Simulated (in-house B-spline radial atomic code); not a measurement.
# Ce²⁴⁺: binding energies from hole states

Aim: binding energies of the shells of Ce²⁴⁺, from runs with electrons taken out, set against the orbital energies of the parent.

Method: Dirac-Hartree-Fock, average of configuration, Fermi nucleus, basis-set limit. Code: in-house B-spline radial atomic code version 1.

### Step 1. The system

- element: cerium (Z = 58)
- charge: +24
- electrons: 34
- configuration: [Ar] 3d10 4s2 4p4
- Hamiltonian: Dirac-Coulomb
- nucleus: Fermi, rms radius 4.877 fm

Outer shells as boxes (Hund's rule):

[Ar] 3d10 4s2 4p4
```
[Ar] core
3d [↑↓][↑↓][↑↓][↑↓][↑↓]
4s [↑↓]
4p [↑↓][↑ ][↑ ]
```

The boxes draw the filling by Hund's rule, which heavy ions in jj coupling don't follow; these runs average over all states of the configuration.

Settings of the run:

```ini
Z = 58
electrons = 34.0
configuration = [Ar] 3d10 4s2 4p4
hamiltonian = dirac
method = hf
spin_polarised = False
nucleus = fermi
rms_radius = 4.8771
mass_number = 140
atomic_mass = 139.905448433
speed_of_light = 137.035999084
```

This reference run was done before. Its total energy is -8597.758010 hartree, and its levels are (the highest eight at most):

```
orbital  occupation  energy (eV)  <r> (bohr)
  3s1/2           2     -2165.97      0.2741
  3p1/2           2     -2002.86      0.2643
  3p3/2           4     -1910.33      0.2756
  3d3/2           4     -1631.78      0.2465
  3d5/2           6     -1612.00      0.2501
  4s1/2           2      -914.88      0.5821
  4p1/2     1.33333      -849.59      0.5872
  4p3/2     2.66667      -824.45      0.6047
```

### Step 2. The 1s hole

The settings differ from step 1 so:

```diff
@@ -1,4 +1,4 @@
 Z = 58
-electrons = 34.0
-configuration = [Ar] 3d10 4s2 4p4
+electrons = 33.0
+configuration = 1s1 2s2 2p6 3s2 3p6 3d10 4s2 4p4
 hamiltonian = dirac
```

Results of the run (chosen fields of its result record, rounded):

```text
{
  "status": "converged",
  "iterations": 9,
  "energy [hartree]": {"total": -7077.56393863, "kinetic": 7562.78071085, "nuclear": -16610.545673, "coulomb": 2110.24680624, "exact_exchange": -140.045782727},
  "breit [hartree]": {"gaunt": 3.979881, "retardation": -0.5311199, "frequency_dependence": -0.0519484},
  "qed [hartree]": {"self_energy": 3.395454, "uehling": -0.4867013, "wichmann_kroll": 0.01302979},
  "recoil [hartree]": 0.01978579,
  "total_with_corrections [hartree]": -7071.2255584,
  "orbitals [hartree, bohr; first row names the columns]": [
    ["name", "occ", "eps", "<r>"],
    ["1s1/2", 1.0, -1556.8364, 0.024496],
    ["2s1/2", 2.0, -279.66103, 0.10319],
    ["2p1/2", 2.0, -267.54126, 0.086336],
    ["2p3/2", 4.0, -250.04489, 0.092491],
    ["3s1/2", 2.0, -83.544424, 0.26958],
    ["3p1/2", 2.0, -77.869044, 0.25851],
    ["3p3/2", 4.0, -74.233871, 0.26979],
    ["3d3/2", 4.0, -63.882257, 0.24037],
    ["3d5/2", 6.0, -63.087563, 0.24398],
    ["4s1/2", 2.0, -35.697925, 0.56918],
    ["4p1/2", 1.3333, -33.3499, 0.57139],
    ["4p3/2", 2.6667, -32.348694, 0.58872]
  ],
  "sum_r [bohr^k]": {"-1": 286.3926, "1": 8.804383, "2": 3.692713},
  "energy_minus_base [hartree]": 1520.19407,
  "energy_minus_base_with_corrections [hartree]": 1514.4443
}
```

Wall time 0.53 s (1 thread, shared host).

energy_minus_base is the energy less that of the reference run.

### Step 3. The 2s hole

The settings differ from step 2 so:

```diff
@@ -2,3 +2,3 @@
 electrons = 33.0
-configuration = 1s1 2s2 2p6 3s2 3p6 3d10 4s2 4p4
+configuration = 1s2 2s1 2p6 3s2 3p6 3d10 4s2 4p4
 hamiltonian = dirac
```

Results of the run:

```text
{
  "status": "converged",
  "iterations": 9,
  "energy [hartree]": {"total": -8328.37080787, "kinetic": 8931.08805234, "nuclear": -19287.2179776, "coulomb": 2192.95075106, "exact_exchange": -165.191633698},
  "breit [hartree]": {"gaunt": 7.71938, "retardation": -0.8082738, "frequency_dependence": -0.09794338},
  "qed [hartree]": {"self_energy": 5.385829, "uehling": -0.7955118, "wichmann_kroll": 0.0213119},
  "recoil [hartree]": 0.02171198,
  "total_with_corrections [hartree]": -8316.92430462,
  "orbitals [hartree, bohr; first row names the columns]": [
    ["name", "occ", "eps", "<r>"],
    ["1s1/2", 2.0, -1531.5314, 0.024568],
    ["2s1/2", 1.0, -277.2541, 0.10442],
    ["2p1/2", 2.0, -262.83516, 0.087401],
    ["2p3/2", 4.0, -246.11048, 0.093491],
    ["3s1/2", 2.0, -83.000056, 0.27085],
    ["3p1/2", 2.0, -77.26719, 0.26042],
    ["3p3/2", 4.0, -73.747718, 0.27149],
    ["3d3/2", 4.0, -63.804333, 0.24121],
    ["3d5/2", 6.0, -63.027568, 0.24474],
    ["4s1/2", 2.0, -35.553396, 0.57139],
    ["4p1/2", 1.3333, -33.190876, 0.5742],
    ["4p3/2", 2.6667, -32.217456, 0.59119]
  ],
  "sum_r [bohr^k]": {"-1": 332.5446, "1": 8.768957, "2": 3.714224},
  "energy_minus_base [hartree]": 269.387202,
  "energy_minus_base_with_corrections [hartree]": 268.745555
}
```

It took 0.52 s on 1 thread, shared host.

### Step 4. The 2p1/2 hole

In configurations, a minus sign after the shell means j = l − 1/2 and a plus sign j = l + 1/2; the count of electrons follows.

The settings differ from step 3 so:

```diff
@@ -2,3 +2,3 @@
 electrons = 33.0
-configuration = 1s2 2s1 2p6 3s2 3p6 3d10 4s2 4p4
+configuration = 1s2 2s2 2p-1 2p+4 3s2 3p6 3d10 4s2 4p4
 hamiltonian = dirac
```

Results of the run:

```text
{
  "status": "converged",
  "iterations": 9,
  "energy [hartree]": {"total": -8342.62691755, "kinetic": 8948.95092431, "nuclear": -19307.9606568, "coulomb": 2182.07483308, "exact_exchange": -165.692018158},
  "breit [hartree]": {"gaunt": 7.415148, "retardation": -0.7593725, "frequency_dependence": -0.09417208},
  "qed [hartree]": {"self_energy": 5.696176, "uehling": -0.8379623, "wichmann_kroll": 0.02242323},
  "recoil [hartree]": 0.02301588,
  "total_with_corrections [hartree]": -8331.16166201,
  "orbitals [hartree, bohr; first row names the columns]": [
    ["name", "occ", "eps", "<r>"],
    ["1s1/2", 2.0, -1533.5027, 0.024549],
    ["2s1/2", 2.0, -276.96236, 0.10393],
    ["2p1/2", 1.0, -264.58922, 0.087871],
    ["2p3/2", 4.0, -247.3481, 0.093305],
    ["3s1/2", 2.0, -83.177923, 0.27067],
    ["3p1/2", 2.0, -77.212804, 0.26009],
    ["3p3/2", 4.0, -73.865003, 0.27109],
    ["3d3/2", 4.0, -63.742925, 0.24135],
    ["3d5/2", 6.0, -63.11325, 0.24428],
    ["4s1/2", 2.0, -35.597307, 0.57079],
    ["4p1/2", 1.3333, -33.18663, 0.57417],
    ["4p3/2", 2.6667, -32.248582, 0.59062]
  ],
  "sum_r [bohr^k]": {"-1": 332.9025, "1": 8.777158, "2": 3.711204},
  "energy_minus_base [hartree]": 255.131092,
  "energy_minus_base_with_corrections [hartree]": 254.508198
}
```

Run time: 0.57 s. Hardware: 1 thread, shared host.

Radial density 4πr²n(r) and radial functions P(r) = rR(r):

```
r (bohr)      4πr²n   2p3/2    4p3/2
 0.00182      7.547  0.0168   0.0045
 0.00264      13.46  0.0339   0.0090
 0.00382      22.93  0.0675   0.0179
 0.00554      36.82  0.1328   0.0352
 0.00802      54.02  0.2550   0.0674
  0.0116      69.94  0.4737   0.1247
  0.0168      76.73  0.8435   0.2202
  0.0243      70.41  1.4062   0.3601
  0.0352      63.09  2.1438   0.5261
  0.0510      74.43  2.8687   0.6335
  0.0739      89.99  3.1886   0.5137
   0.107      76.25  2.7274   0.0155
   0.155      70.70  1.6142  -0.6889
   0.224      84.45  0.5784  -0.8817
   0.325      47.08  0.1021   0.0490
   0.470      19.79  0.0072   1.3213
   0.681      11.53  0.0000   1.3868
   0.986      1.367  0.0000   0.5130
    1.43    0.01427  0.0000   0.0560
    2.07  5.614e-06  0.0000   0.0012
```

On the record's full grid the radial density has clear maxima near r = 0.017, 0.074, 0.22 bohr.

X-ray form factor of the spherical density:

```
sinθ/λ (1/Å)  f (electrons)
           0         33.000
         0.1         32.729
         0.2         31.941
         0.3         30.710
         0.4         29.144
         0.6         25.493
         0.8         21.846
           1         18.677
         1.4         13.889
         1.8         10.390
         2.5          6.485
           4          4.037
           6          2.417
```

### Step 5. The 2p3/2 hole

The settings differ from step 4 so:

```diff
@@ -2,3 +2,3 @@
 electrons = 33.0
-configuration = 1s2 2s2 2p-1 2p+4 3s2 3p6 3d10 4s2 4p4
+configuration = 1s2 2s2 2p-2 2p+3 3s2 3p6 3d10 4s2 4p4
 hamiltonian = dirac
```

Results of the run:

```text
{
  "status": "converged",
  "iterations": 9,
  "energy [hartree]": {"total": -8359.07505874, "kinetic": 9002.27838013, "nuclear": -19381.6816899, "coulomb": 2186.61214744, "exact_exchange": -166.283896437},
  "breit [hartree]": {"gaunt": 7.618988, "retardation": -0.7594294, "frequency_dependence": -0.07580013},
  "qed [hartree]": {"self_energy": 5.66926, "uehling": -0.8396706, "wichmann_kroll": 0.02247428},
  "recoil [hartree]": 0.02289894,
  "total_with_corrections [hartree]": -8347.4163376,
  "orbitals [hartree, bohr; first row names the columns]": [
    ["name", "occ", "eps", "<r>"],
    ["1s1/2", 2.0, -1532.5249, 0.024553],
    ["2s1/2", 2.0, -276.73678, 0.10398],
    ["2p1/2", 2.0, -263.84491, 0.087304],
    ["2p3/2", 3.0, -247.20399, 0.093776],
    ["3s1/2", 2.0, -83.150002, 0.27076],
    ["3p1/2", 2.0, -77.356255, 0.26013],
    ["3p3/2", 4.0, -73.752089, 0.27102],
    ["3d3/2", 4.0, -63.868258, 0.24088],
    ["3d5/2", 6.0, -63.004503, 0.24476],
    ["4s1/2", 2.0, -35.589633, 0.57091],
    ["4p1/2", 1.3333, -33.213628, 0.5738],
    ["4p3/2", 2.6667, -32.226262, 0.59118]
  ],
  "sum_r [bohr^k]": {"-1": 334.1736, "1": 8.774333, "2": 3.712404},
  "energy_minus_base [hartree]": 238.682951,
  "energy_minus_base_with_corrections [hartree]": 238.253522
}
```

It took 0.52 s on 1 thread, shared host.

### Step 6. The 3s hole

The settings differ from step 5 so:

```diff
@@ -2,3 +2,3 @@
 electrons = 33.0
-configuration = 1s2 2s2 2p-2 2p+3 3s2 3p6 3d10 4s2 4p4
+configuration = 1s2 2s2 2p6 3s1 3p6 3d10 4s2 4p4
 hamiltonian = dirac
```

Results of the run:

```text
{
  "status": "converged",
  "iterations": 9,
  "energy [hartree]": {"total": -8518.33459547, "kinetic": 9152.19475086, "nuclear": -19747.5239697, "coulomb": 2250.00398456, "exact_exchange": -173.009361143},
  "breit [hartree]": {"gaunt": 8.059668, "retardation": -0.8334851, "frequency_dependence": -0.09505465},
  "qed [hartree]": {"self_energy": 5.617095, "uehling": -0.828761, "wichmann_kroll": 0.02219016},
  "recoil [hartree]": 0.02236512,
  "total_with_corrections [hartree]": -8506.37057768,
  "orbitals [hartree, bohr; first row names the columns]": [
    ["name", "occ", "eps", "<r>"],
    ["1s1/2", 2.0, -1526.0424, 0.024567],
    ["2s1/2", 2.0, -273.56991, 0.10452],
    ["2p1/2", 2.0, -259.6201, 0.087859],
    ["2p3/2", 4.0, -243.09205, 0.093984],
    ["3s1/2", 1.0, -82.528827, 0.27389],
    ["3p1/2", 2.0, -76.224766, 0.26267],
    ["3p3/2", 4.0, -72.772943, 0.27388],
    ["3d3/2", 4.0, -62.870062, 0.24427],
    ["3d5/2", 6.0, -62.12865, 0.24778],
    ["4s1/2", 2.0, -35.368263, 0.5731],
    ["4p1/2", 1.3333, -33.005715, 0.57728],
    ["4p3/2", 2.6667, -32.040208, 0.59428]
  ],
  "sum_r [bohr^k]": {"-1": 340.4811, "1": 8.669046, "2": 3.694364},
  "energy_minus_base [hartree]": 79.4234142,
  "energy_minus_base_with_corrections [hartree]": 79.2992824
}
```

It took 0.52 s on 1 thread, shared host.

[end of part 1 of 2]
